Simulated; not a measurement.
# CaCl2: which structure is lowest, part 2 of 3

Which of 3 starting structures gives the lowest energy for CaCl2? Each is relaxed alike.

DFT PBE, scalar-relativistic, plane waves, PAW. The steps go on from the part before.

## Step 5: Quick check of gap, pressure and forces (candidate B)

input.yaml reads:

```yaml
crystal:
  lattice:
    - [6.30453286, 0.0, 0.0]
    - [0.0, 7.65895266, 0.0]
    - [0.0, 0.0, 6.93646833]
  atoms:
    - { symbol: Ca, position: [0.0, 0.84674692, 0.25] }
    - { symbol: Ca, position: [0.5, 0.34674692, 0.25] }
    - { symbol: Ca, position: [0.0, 0.15325308, 0.75] }
    - { symbol: Ca, position: [0.5, 0.65325308, 0.75] }
    - { symbol: Cl, position: [0.23700371, 0.10865209, 0.42160536] }
    - { symbol: Cl, position: [0.73700371, 0.39134791, 0.57839464] }
    - { symbol: Cl, position: [0.76299629, 0.89134791, 0.57839464] }
    - { symbol: Cl, position: [0.23700371, 0.89134791, 0.92160536] }
    - { symbol: Cl, position: [0.73700371, 0.60865209, 0.07839464] }
    - { symbol: Cl, position: [0.26299629, 0.60865209, 0.42160536] }
    - { symbol: Cl, position: [0.26299629, 0.39134791, 0.92160536] }
    - { symbol: Cl, position: [0.76299629, 0.10865209, 0.07839464] }
basis:
  ecutwfc: 420
kpoints:
  mp_grid: { grid: [4, 4, 4] }
hamiltonian:
  xc: pbe
scf:
  occupations: { method: gaussian, width: 0.1 }
  lower_state_search: "off"
output:
  forces: true
  stress: true
  eigenvalues: true
```

Run with:

```
$ dft run input.yaml --threads 1 --pin off --max-ram 2560MiB --backend cpu --events-out ev --progress --plain --runs-dir out
```

The log of the run, cut to the lines that bear on the results:

```text
[...]
SCF converged after 7 iterations
Free energy (F): -15932.363136 eV
[...]
E sigma→0 (E₀):  -15932.363136 eV
Fermi energy:    4.513086 eV
[...]
--- Forces (eV/Å), atoms counted from 1 ---
  atom   1  Ca     0.00000000     0.00770251     0.00000000
  atom   2  Ca     0.00000000     0.00770251     0.00000000
  atom   3  Ca     0.00000000    -0.00770251     0.00000000
  atom   4  Ca     0.00000000    -0.00770251     0.00000000
  atom   5  Cl    -0.00295170    -0.00332407     0.00416648
  atom   6  Cl    -0.00295170     0.00332407    -0.00416648
  atom   7  Cl     0.00295170     0.00332407    -0.00416648
  atom   8  Cl    -0.00295170     0.00332407     0.00416648
[...]
--- Stress (GPa, compression-positive) ---
        0.627011       0.000000       0.000000
        0.000000       0.662692       0.000000
        0.000000       0.000000       0.624199
  P = ⅓ Tr σ = 0.6380 GPa (6.380 kbar)
--- Band table (eV; the first three rows and the last of 27) ---
[...]
```

It took 60 s on 1 thread of Arm Neoverse N1, shared host; peak memory 0.69 GiB.

Read-out: pressure 0.6 GPa, largest force 0.01 eV/Å, gap on this mesh 5.61 eV.

## Step 6: Full relaxation (candidate B)

Edit input.yaml of step 5 so:

```diff
@@ -25,4 +25,3 @@
 scf:
-  occupations: { method: gaussian, width: 0.1 }
-  lower_state_search: "off"
+  occupations: { method: gaussian, width: 0.02 }
 output:
@@ -31 +30,6 @@
   eigenvalues: true
+relax:
+  adjacent_minimum: "off"
+  f_tol: 0.01
+  max_steps: 80
+  cell: { stress_tol: 0.05 }
```

Run with:

```
$ dft run input.yaml --threads 1 --pin off --max-ram 2560MiB --backend cpu --events-out ev --progress --plain --runs-dir out
```

The log of the run:

```text
Warning: RAYON_NUM_THREADS=1 ignored (pool sized by the plan → 1); use --threads N
[... 9 set-up lines as earlier in the session ...]
Crystal: 12 atoms, lattice volume = 334.935 Å³
Basis set: ecut = 420 eV, 6551 PW (Γ), exchange–correlation on 90×108×96 points (8 copies of the dense FFT grid, shifted against one another)
Bands: 60, of which v1, the nominal top of the filled ones, is band 48 counted from 1 (47 counted from 0)
[... 1 set-up line as earlier in the session ...]
Space group: Pbcn (ITA 60), of the structure as read, at distance tolerance 6.9e-5 Å
k-points: 27 of 64
[... 8 set-up lines as earlier in the session ...]
SCF iter   1: F=—  HF=-15932.357358 eV  |F-HF|=—  |Δ(HF+E_count)|=         —  Δρ=5.75e-4  dr2=7.98e-4  ethr=1.77e-3  ⟨swp⟩=11.5  Hψ=8716  notcnv=0
preconditioner: auto → Resta (q_TF=auto, 2.215 Å⁻¹)  ε∞=2.7  [insulator: Δε(μ)=5.605 eV  Ē_g=14.611 eV  σ=0.020 eV  W_gap=1.00  n_scr=64 (ndim 8)  ℏωp=19.0 eV  f_vac=0.063  D(μ)=0.00/eV (n_scr^D=0)  ε∞_Penn≈2.7]
SCF iter   2: F=—  HF=-15932.362794 eV  |F-HF|=—  |Δ(HF+E_count)|=   5.44e-3  Δρ=4.32e-4  dr2=8.38e-4  ethr=8.31e-7  ⟨swp⟩=3.7  Hψ=4240  notcnv=0  defer=90
SCF iter   3: F=—  HF=-15932.362749 eV  |F-HF|=—  |Δ(HF+E_count)|=   4.49e-5  Δρ=2.39e-4  dr2=2.08e-4  ethr=8.31e-7  ⟨swp⟩=2.1  Hψ=2031  notcnv=0  defer=90
SCF iter   4: F=—  HF=-15932.362911 eV  |F-HF|=—  |Δ(HF+E_count)|=   1.61e-4  Δρ=5.12e-5  dr2=9.83e-6  ethr=2.17e-7  ⟨swp⟩=2.1  Hψ=2392  notcnv=0  defer=90
SCF iter   5: F=—  HF=-15932.363137 eV  |F-HF|=—  |Δ(HF+E_count)|=   2.26e-4  Δρ=2.64e-5  dr2=4.06e-6  ethr=1.02e-8  ⟨swp⟩=2.1  Hψ=2224  notcnv=0  defer=91
SCF iter   6: F=—  HF=-15932.363136 eV  |F-HF|=—  |Δ(HF+E_count)|=   6.73e-7  Δρ=9.74e-6  dr2=5.87e-7  ethr=4.23e-9  ⟨swp⟩=2.1  Hψ=2091  notcnv=0  defer=91
SCF iter   7: F=-15932.363136 eV  HF=-15932.363136 eV  |F-HF|=6.51e-8  |Δ(HF+E_count)|=   1.46e-7  Δρ=3.55e-6  dr2=8.73e-8  ethr=1.04e-10  ⟨swp⟩=10.0  Hψ=7576  notcnv=0
SCF 1 converged in 7 iterations: F = -15932.363136 eV  dr2 = 8.73e-8
relax step   1: F+E_penalty+E_count = -15932.36313617 eV  Δ(F+E_penalty+E_count) = +0.000e0 eV  max|allowed force component| = 7.701e-3 eV/Å  Δτ_max = 0.0000 Å  P = +0.638 GPa  Ω = 334.935 Å³  (7 SCF iters, dr2 threshold 1.00e-7 eV, accepted)
Crystal: 12 atoms, lattice volume = 342.690 Å³
Basis set: ecut = 420 eV, 6715 PW (Γ), exchange–correlation on 90×108×96 points (8 copies of the dense FFT grid, shifted against one another)
[... 2 set-up lines as earlier in the session ...]
iter 1 solved again at ethr=1.34e-5 eV; its pass at ethr=3.10e-3 eV (dr2=1.29e-2 eV) is discarded
SCF iter   1: F=—  HF=-15932.382042 eV  |F-HF|=—  |Δ(HF+E_count)|=         —  Δρ=1.29e-3  dr2=1.32e-2  ethr=1.34e-5  ⟨swp⟩=2.3  Hψ=7891  notcnv=0
preconditioner: auto → Resta (q_TF=auto, 2.207 Å⁻¹)  ε∞=2.7  [insulator: Δε(μ)=5.668 eV  Ē_g=14.605 eV  σ=0.020 eV  W_gap=1.00  n_scr=64 (ndim 8)  ℏωp=18.8 eV  f_vac=0.077  D(μ)=0.00/eV (n_scr^D=0)  ε∞_Penn≈2.7]
SCF iter   2: F=—  HF=-15932.377574 eV  |F-HF|=—  |Δ(HF+E_count)|=   4.47e-3  Δρ=6.03e-4  dr2=3.07e-3  ethr=1.34e-5  ⟨swp⟩=3.1  Hψ=2808  notcnv=0
SCF iter   3: F=—  HF=-15932.376488 eV  |F-HF|=—  |Δ(HF+E_count)|=   1.09e-3  Δρ=1.73e-4  dr2=2.13e-4  ethr=3.20e-6  ⟨swp⟩=3.1  Hψ=3143  notcnv=0
SCF iter   4: F=—  HF=-15932.376718 eV  |F-HF|=—  |Δ(HF+E_count)|=   2.30e-4  Δρ=3.75e-5  dr2=7.00e-6  ethr=2.21e-7  ⟨swp⟩=2.1  Hψ=2313  notcnv=0
SCF iter   5: F=-15932.376728 eV  HF=-15932.376727 eV  |F-HF|=1.10e-6  |Δ(HF+E_count)|=   9.08e-6  Δρ=1.07e-5  dr2=4.77e-7  ethr=1.14e-9  ⟨swp⟩=8.1  Hψ=7029  notcnv=0
SCF 2 converged in 5 iterations: F = -15932.376728 eV  dr2 = 4.77e-7
relax step   2: F+E_penalty+E_count = -15932.37672777 eV  Δ(F+E_penalty+E_count) = -1.359e-2 eV  max|allowed force component| = 9.970e-3 eV/Å  Δτ_max = 0.0206 Å  P = -0.074 GPa  Ω = 342.690 Å³  energy of the carried Pulay correction = -1.735e-4 eV  (5 SCF iters, dr2 threshold 1.10e-6 eV, accepted)
Crystal: 12 atoms, lattice volume = 342.111 Å³
iter 1 solved again at ethr=1.90e-7 eV; its pass at ethr=3.10e-3 eV (dr2=1.82e-4 eV) is discarded
SCF iter   1: F=—  HF=-15932.376833 eV  |F-HF|=—  |Δ(HF+E_count)|=         —  Δρ=1.82e-4  dr2=2.05e-4  ethr=1.90e-7  ⟨swp⟩=3.0  Hψ=7701  notcnv=0
preconditioner: auto → Resta (q_TF=auto, 2.208 Å⁻¹)  ε∞=2.7  [insulator: Δε(μ)=5.597 eV  Ē_g=14.571 eV  σ=0.020 eV  W_gap=1.00  n_scr=64 (ndim 8)  ℏωp=18.8 eV  f_vac=0.070  D(μ)=0.00/eV (n_scr^D=0)  ε∞_Penn≈2.7]
SCF iter   2: F=—  HF=-15932.376769 eV  |F-HF|=—  |Δ(HF+E_count)|=   6.40e-5  Δρ=7.41e-5  dr2=2.93e-5  ethr=1.90e-7  ⟨swp⟩=2.0  Hψ=2645  notcnv=0
SCF iter   3: F=—  HF=-15932.376755 eV  |F-HF|=—  |Δ(HF+E_count)|=   1.42e-5  Δρ=2.25e-5  dr2=2.33e-6  ethr=3.05e-8  ⟨swp⟩=2.8  Hψ=3103  notcnv=0
SCF iter   4: F=—  HF=-15932.376979 eV  |F-HF|=—  |Δ(HF+E_count)|=   2.24e-4  Δρ=3.73e-6  dr2=5.95e-8  ethr=2.42e-9  ⟨swp⟩=2.6  Hψ=2771  notcnv=0
SCF iter   5: F=-15932.376979 eV  HF=-15932.376979 eV  |F-HF|=5.12e-9  |Δ(HF+E_count)|=   3.47e-8  Δρ=1.06e-6  dr2=4.28e-9  ethr=2.11e-11  ⟨swp⟩=6.3  Hψ=6254  notcnv=0
SCF 3 converged in 5 iterations: F = -15932.376979 eV  dr2 = 4.28e-9
relax step   3: F+E_penalty+E_count = -15932.37697857 eV  Δ(F+E_penalty+E_count) = -2.508e-4 eV  max|allowed force component| = 4.514e-3 eV/Å  Δτ_max = 0.0030 Å  P = -0.002 GPa  Ω = 342.111 Å³  energy of the carried Pulay correction = -1.607e-4 eV  (5 SCF iters, dr2 threshold 2.03e-8 eV, accepted)
[... 1 set-up line as earlier in the session ...]
iter 1 solved again at ethr=1.01e-6 eV; its pass at ethr=3.10e-3 eV (dr2=9.69e-4 eV) is discarded
SCF iter   1: F=—  HF=-15932.376915 eV  |F-HF|=—  |Δ(HF+E_count)|=         —  Δρ=1.92e-5  dr2=1.13e-7  ethr=1.01e-6  ⟨swp⟩=4.0  Hψ=12672  notcnv=0
eigensolver tolerance schedule: the retry pair's looser diagonalisation over-reported the residual by 8569.61 of it (diagonalisation noise at an unbounded share of the residual, at the tolerance the schedule requests for it); recorded, not acted on — ethr = c·dr2/N_el stays at c = 1.0e-1
preconditioner: auto → Resta (q_TF=auto, 2.208 Å⁻¹)  ε∞=2.7  [insulator: Δε(μ)=5.602 eV  Ē_g=14.574 eV  σ=0.020 eV  W_gap=1.00  n_scr=64 (ndim 8)  ℏωp=18.8 eV  f_vac=0.070  D(μ)=0.00/eV (n_scr^D=0)  ε∞_Penn≈2.7]
SCF iter   2: F=—  HF=-15932.377149 eV  |F-HF|=—  |Δ(HF+E_count)|=   2.34e-4  Δρ=9.75e-6  dr2=3.04e-8  ethr=1.18e-10  ⟨swp⟩=3.0  Hψ=3592  notcnv=0
SCF iter   3: F=—  HF=-15932.377155 eV  |F-HF|=—  |Δ(HF+E_count)|=   6.42e-6  Δρ=1.33e-6  dr2=3.66e-9  ethr=3.16e-11  ⟨swp⟩=2.0  Hψ=2905  notcnv=0
SCF iter   4: F=—  HF=-15932.377155 eV  |F-HF|=—  |Δ(HF+E_count)|=   7.64e-8  Δρ=2.92e-7  dr2=3.33e-10  ethr=3.82e-12  ⟨swp⟩=2.0  Hψ=2264  notcnv=0
SCF iter   5: F=-15932.377155 eV  HF=-15932.377155 eV  |F-HF|=1.82e-11  |Δ(HF+E_count)|=  2.93e-10  Δρ=6.03e-8  dr2=1.29e-11  ethr=1.00e-12  ⟨swp⟩=6.4  Hψ=5983  notcnv=0
SCF 4 converged in 5 iterations: F = -15932.377155 eV  dr2 = 1.29e-11
relax step   4: F+E_penalty+E_count = -15932.37715532 eV  Δ(F+E_penalty+E_count) = -1.767e-4 eV  max|allowed force component| = 4.532e-3 eV/Å  Δτ_max = 0.0000 Å  P = -0.002 GPa  Ω = 342.111 Å³  stress off target by 6.61e-3 GPa  SCF on the basis re-selected at this cell (its energy is not comparable with the rows above)  (5 SCF iters)
basis re-selected at this cell: Δ(F+E_penalty+E_count) = -1.767e-4 eV, ΔP = +0.000 GPa vs the last step (what re-selecting the basis moved, of the pressure what is left beyond the Pulay correction that the steps carried, after the strain that the cell walked since its last selection, with what the two solves' SCF thresholds leave and, on support functions, any second-order correction that the steps lacked; it is no measure of the basis error at this ecutwfc). This SCF's stress stands 6.61e-3 GPa from its target on what of the cell is left free (relax.cell.stress_tol is 5.00e-2 GPa) and its largest allowed force component is 4.53e-3 eV/Å (relax.f_tol is 1.00e-2 eV/Å): within both
SCF converged after 5 iterations
Free energy (F): -15932.377155 eV
Harris-Foulkes:  -15932.377155 eV  (|F-HF|=1.82e-11)
Internal energy: -15932.377155 eV  (E = F + TS)
E sigma→0 (E₀):  -15932.377155 eV
Fermi energy:    4.327881 eV
--- Per-component energies (eV) ---
  E_band       = -879.497954
  E_kinetic    = 2401.961890
  E_local      = -5607.468023  (includes V_loc(G=0)·N_el)
  E_nonlocal   = 480.726307
  E_hartree    = 1872.200550
  E_xc         = -1409.949438
  E_vxc        = -1665.827731  (∫ρ·V_xc dr)
  E_paw        = -8708.024454  (= ΣΔE_a)
  E_vpaw       = -233.292101  (= ΣTr[D̂ρ^β])
  E_aug_tail   = 0.000695  (compensation charges beyond the density's cutoff)
  E_ewald      = -4961.824682
  E_smearing   = -0.000000  (= −TS)
  E_closure    = -0.000000  (closes the sum)
  Σ components = -15932.377155   (vs F -15932.377155, Δ=0.00e0)
--- Forces (eV/Å), atoms counted from 1 ---
  atom   1  Ca     0.00000000     0.00453152     0.00000000
  atom   2  Ca     0.00000000     0.00453152     0.00000000
  atom   3  Ca     0.00000000    -0.00453152    -0.00000000
  atom   4  Ca    -0.00000000    -0.00453152     0.00000000
  atom   5  Cl    -0.00107189    -0.00124677     0.00063375
  atom   6  Cl    -0.00107189     0.00124677    -0.00063375
  atom   7  Cl     0.00107189     0.00124677    -0.00063375
  atom   8  Cl    -0.00107189     0.00124677     0.00063375
  atom   9  Cl    -0.00107189    -0.00124677    -0.00063375
  atom  10  Cl     0.00107189    -0.00124677     0.00063375
  atom  11  Cl     0.00107189     0.00124677     0.00063375
  atom  12  Cl     0.00107189    -0.00124677    -0.00063375
  max |Σ_I F_I| component: 8.67e-19 eV/Å
--- Stress (GPa, compression-positive) ---
        0.002750       0.000000       0.000000
        0.000000      -0.001993       0.000000
        0.000000       0.000000      -0.006608
  P = ⅓ Tr σ = -0.0020 GPa (-0.020 kbar)
--- Band table (eV; the first three rows and the last of 27) ---
  k-point 0: bands = ["-36.8997", "-36.8986", "-36.8969", "-36.8969", "-17.9723", "-17.9532", "-17.9497", "-17.9384", "-17.9333", "-17.9202", "-17.9160", "-17.9091", "-17.9071", "-17.9060", "-17.9036", "-17.8951", "-11.4179", "-11.0645", "-11.0462", "-10.9998", "-10.9976", "-10.9773", "-10.9733", "-10.9501", "-0.8450", "-0.5425", "-0.3429", "-0.2260", "-0.1457", "-0.0207", "0.0009", "0.1173", "0.1632", "0.2892", "0.4822", "0.4858", "0.4981", "0.5293", "0.6614", "0.7387", "0.8098", "0.8638", "1.1274", "1.1467", "1.3872", "1.4275", "1.4572", "1.5267", "7.2150", "7.2514", "7.6516", "7.6827", "7.6866", "7.7004", "7.7766", "7.8627", "7.9366", "8.2221", "8.2516", "8.4319"]
  k-point 1: bands = ["-36.8993", "-36.8984", "-36.8973", "-36.8972", "-17.9629", "-17.9606", "-17.9564", "-17.9438", "-17.9230", "-17.9148", "-17.9134", "-17.9094", "-17.9084", "-17.9065", "-17.9040", "-17.9016", "-11.3647", "-11.1006", "-11.0639", "-11.0247", "-10.9944", "-10.9644", "-10.9592", "-10.9578", "-0.8166", "-0.5908", "-0.3331", "-0.1248", "-0.0841", "-0.0412", "-0.0331", "0.1111", "0.2249", "0.3182", "0.4525", "0.5050", "0.5699", "0.5841", "0.6080", "0.6175", "0.7501", "0.9048", "1.1181", "1.1331", "1.3363", "1.3950", "1.4156", "1.4965", "7.2837", "7.3313", "7.3992", "7.6037", "7.7225", "7.7974", "7.8298", "8.0997", "8.1455", "8.1519", "8.2733", "8.4598"]
  k-point 2: bands = ["-36.8983", "-36.8983", "-36.8978", "-36.8978", "-17.9655", "-17.9655", "-17.9411", "-17.9411", "-17.9278", "-17.9278", "-17.9070", "-17.9070", "-17.9070", "-17.9070", "-17.9041", "-17.9041", "-11.2342", "-11.2342", "-11.0525", "-11.0525", "-10.9764", "-10.9764", "-10.9534", "-10.9534", "-0.7535", "-0.7535", "-0.0760", "-0.0760", "-0.0756", "-0.0756", "0.1845", "0.1845", "0.2076", "0.2076", "0.4348", "0.4348", "0.5037", "0.5037", "0.5986", "0.5986", "0.7295", "0.7295", "1.2087", "1.2087", "1.3806", "1.3806", "1.3854", "1.3854", "7.1291", "7.1291", "7.5334", "7.5334", "7.7936", "7.7936", "8.2462", "8.2462", "8.3116", "8.3116", "8.4772", "8.4772"]
  k-point 26: bands = ["-36.8980", "-36.8980", "-36.8980", "-36.8980", "-17.9590", "-17.9590", "-17.9590", "-17.9590", "-17.9107", "-17.9107", "-17.9107", "-17.9107", "-17.9067", "-17.9067", "-17.9067", "-17.9067", "-11.1188", "-11.1188", "-11.1188", "-11.1188", "-10.9920", "-10.9920", "-10.9920", "-10.9920", "-0.5204", "-0.5204", "-0.5204", "-0.5204", "0.0661", "0.0661", "0.0661", "0.0661", "0.4815", "0.4815", "0.4815", "0.4815", "0.5957", "0.5957", "0.5957", "0.5957", "0.9503", "0.9503", "0.9503", "0.9503", "1.2665", "1.2665", "1.2665", "1.2665", "7.4737", "7.4737", "7.4737", "7.4737", "7.9498", "7.9498", "7.9498", "7.9498", "8.3371", "8.3371", "8.3371", "8.3371"]
--- Relaxed structure (3 steps of the walk, 3 accepted, 1 SCFs on fresh bases) ---
  F+E_penalty+E_count = -15932.37715532 eV   max|allowed force component| = 4.532e-3 eV/Å   (the final SCF, on the basis selected at the relaxed cell)
  cell:  # Å, volume = 342.1112 Å³
    - [6.352963134449178, 0.0, 0.0]
    - [0.0, 7.714513550132718, 0.0]
    - [0.0, 0.0, 6.980434339108494]
  atoms:
    - { symbol: Ca, position: [-2.292957985545877e-20, 0.8475830129615762, 0.25] }
    - { symbol: Ca, position: [0.5, 0.34758301296157623, 0.25] }
    - { symbol: Ca, position: [-2.2929579855458778e-20, 0.1524169870384238, 0.75] }
    - { symbol: Ca, position: [0.5, 0.652416987038424, 0.75] }
    - { symbol: Cl, position: [0.2343828350752022, 0.11067459542201363, 0.42062537354917395] }
    - { symbol: Cl, position: [0.7343828350752023, 0.3893254045779864, 0.5793746264508259] }
    - { symbol: Cl, position: [0.7656171649247977, 0.8893254045779864, 0.5793746264508259] }
    - { symbol: Cl, position: [0.2343828350752022, 0.8893254045779864, 0.9206253735491741] }
    - { symbol: Cl, position: [0.7343828350752023, 0.6106745954220137, 0.079374626450826] }
    - { symbol: Cl, position: [0.2656171649247978, 0.6106745954220137, 0.42062537354917395] }
    - { symbol: Cl, position: [0.2656171649247978, 0.3893254045779864, 0.9206253735491741] }
    - { symbol: Cl, position: [0.7656171649247977, 0.11067459542201363, 0.079374626450826] }
```

It took 4.6 min on 1 thread of Arm Neoverse N1, shared host; peak memory 0.72 GiB.

Step by step:

| step | E - E(step 1) (eV/cell) | largest force component (eV/Å) | pressure (GPa) | volume (Å³) |
| --- | --- | --- | --- | --- |
| 1 | 0.0000 | 0.0077 | 0.64 | 334.94 |
| 2 | -0.0136 | 0.0100 | -0.07 | 342.69 |
| 3 | -0.0138 | 0.0045 | 0.00 | 342.11 |
| 4 | -0.0140 | 0.0045 | 0.00 | 342.11 |

Step 1 is the start. Step 4 repeats the geometry before it on a plane-wave basis chosen anew for that cell, so its energy need not be comparable with the rows above.

|  | before | after | change |
| --- | --- | --- | --- |
| a (Å) | 6.305 | 6.353 | +0.8 % |
| b (Å) | 7.659 | 7.715 | +0.7 % |
| c (Å) | 6.936 | 6.980 | +0.6 % |
| volume (Å³/atom) | 27.91 | 28.51 | +2.1 % |
| shortest distance (Å) | 2.737 | 2.758 | +0.8 % |
| space group (0.01 Å) | Pbcn | Pbcn | same |

The run keeps the 8 symmetry operations of the start, so it could not have lowered the symmetry.

## Step 7: Candidate C: structure listed in a database for this formula (P4_2/mnm, No. 136)

It takes space group P4_2/mnm (No. 136, tetragonal). Conventional cell: a = 6.405 Å, b = 6.405 Å, c = 4.184 Å, α = 90.00°, β = 90.00°, γ = 90.00°. Ca (site symmetry mmm) has 6 Cl at 2.75 Å as nearest neighbours. Cl (site symmetry m2m) is surrounded by 3 Ca at 2.75 Å.

```cif
data_structure
_symmetry_space_group_name_H-M 'P4_2/mnm'
_symmetry_Int_Tables_number 136
_cell_length_a 6.4052
_cell_length_b 6.4052
_cell_length_c 4.1843
_cell_angle_alpha 90.000
_cell_angle_beta 90.000
_cell_angle_gamma 90.000
_cell_volume 171.67
loop_
_atom_site_label
_atom_site_type_symbol
_atom_site_symmetry_multiplicity
_atom_site_Wyckoff_symbol
_atom_site_fract_x
_atom_site_fract_y
_atom_site_fract_z
_atom_site_occupancy
Ca1 Ca 2 a 0.50000 0.50000 0.50000 1
Cl1 Cl 4 f 0.69680 0.69680 0.00000 1
```

## Step 8: Probe: one point at the start (candidate C)

input.yaml reads:

```yaml
crystal:
  lattice:
    - [6.40523845, 0.0, 0.0]
    - [0.0, 6.40523845, 0.0]
    - [0.0, 0.0, 4.18432545]
  atoms:
    - { symbol: Ca, position: [0.5, 0.5, 0.5] }
    - { symbol: Ca, position: [0.0, 0.0, 0.0] }
    - { symbol: Cl, position: [0.69679613, 0.69679613, 0.0] }
    - { symbol: Cl, position: [0.80320387, 0.19679613, 0.5] }
    - { symbol: Cl, position: [0.30320387, 0.30320387, 0.0] }
    - { symbol: Cl, position: [0.19679613, 0.80320387, 0.5] }
basis:
  ecutwfc: 420
kpoints:
  mp_grid: { grid: [4, 4, 4] }
hamiltonian:
  xc: pbe
scf:
  occupations: { method: gaussian, width: 0.1 }
  lower_state_search: "off"
output:
  forces: true
  stress: true
  eigenvalues: true
```

Run with:

```
$ dft run input.yaml --threads 1 --pin off --max-ram 2560MiB --backend cpu --events-out ev --progress --plain --runs-dir out
```

The log of the run, cut to the lines that bear on the results:

```text
[...]
SCF converged after 7 iterations
Free energy (F): -7966.189185 eV
[...]
E sigma→0 (E₀):  -7966.189185 eV
Fermi energy:    4.290682 eV
[...]
--- Forces (eV/Å), atoms counted from 1 ---
  atom   1  Ca     0.00000000    -0.00000000    -0.00000000
  atom   2  Ca     0.00000000    -0.00000000     0.00000000
  atom   3  Cl    -0.00720924    -0.00720924     0.00000000
  atom   4  Cl     0.00720924    -0.00720924    -0.00000000
  atom   5  Cl     0.00720924     0.00720924    -0.00000000
  atom   6  Cl    -0.00720924     0.00720924     0.00000000
[...]
--- Stress (GPa, compression-positive) ---
        0.638012       0.000000       0.000000
        0.000000       0.638012       0.000000
        0.000000       0.000000       0.535240
  P = ⅓ Tr σ = 0.6038 GPa (6.038 kbar)
--- Band table (eV; the first three rows and the last of 18) ---
[...]
```

Run time: 9.4 s. Hardware: 1 thread of Arm Neoverse N1, shared host; peak memory 0.38 GiB.

The probe gives pressure 0.6 GPa, largest force 0.01 eV/Å, gap on this mesh 5.34 eV. By this gap the next run takes a mesh of 4×4×6 and a smearing of 0.02 eV.

(Continued in part 3 of 3.)
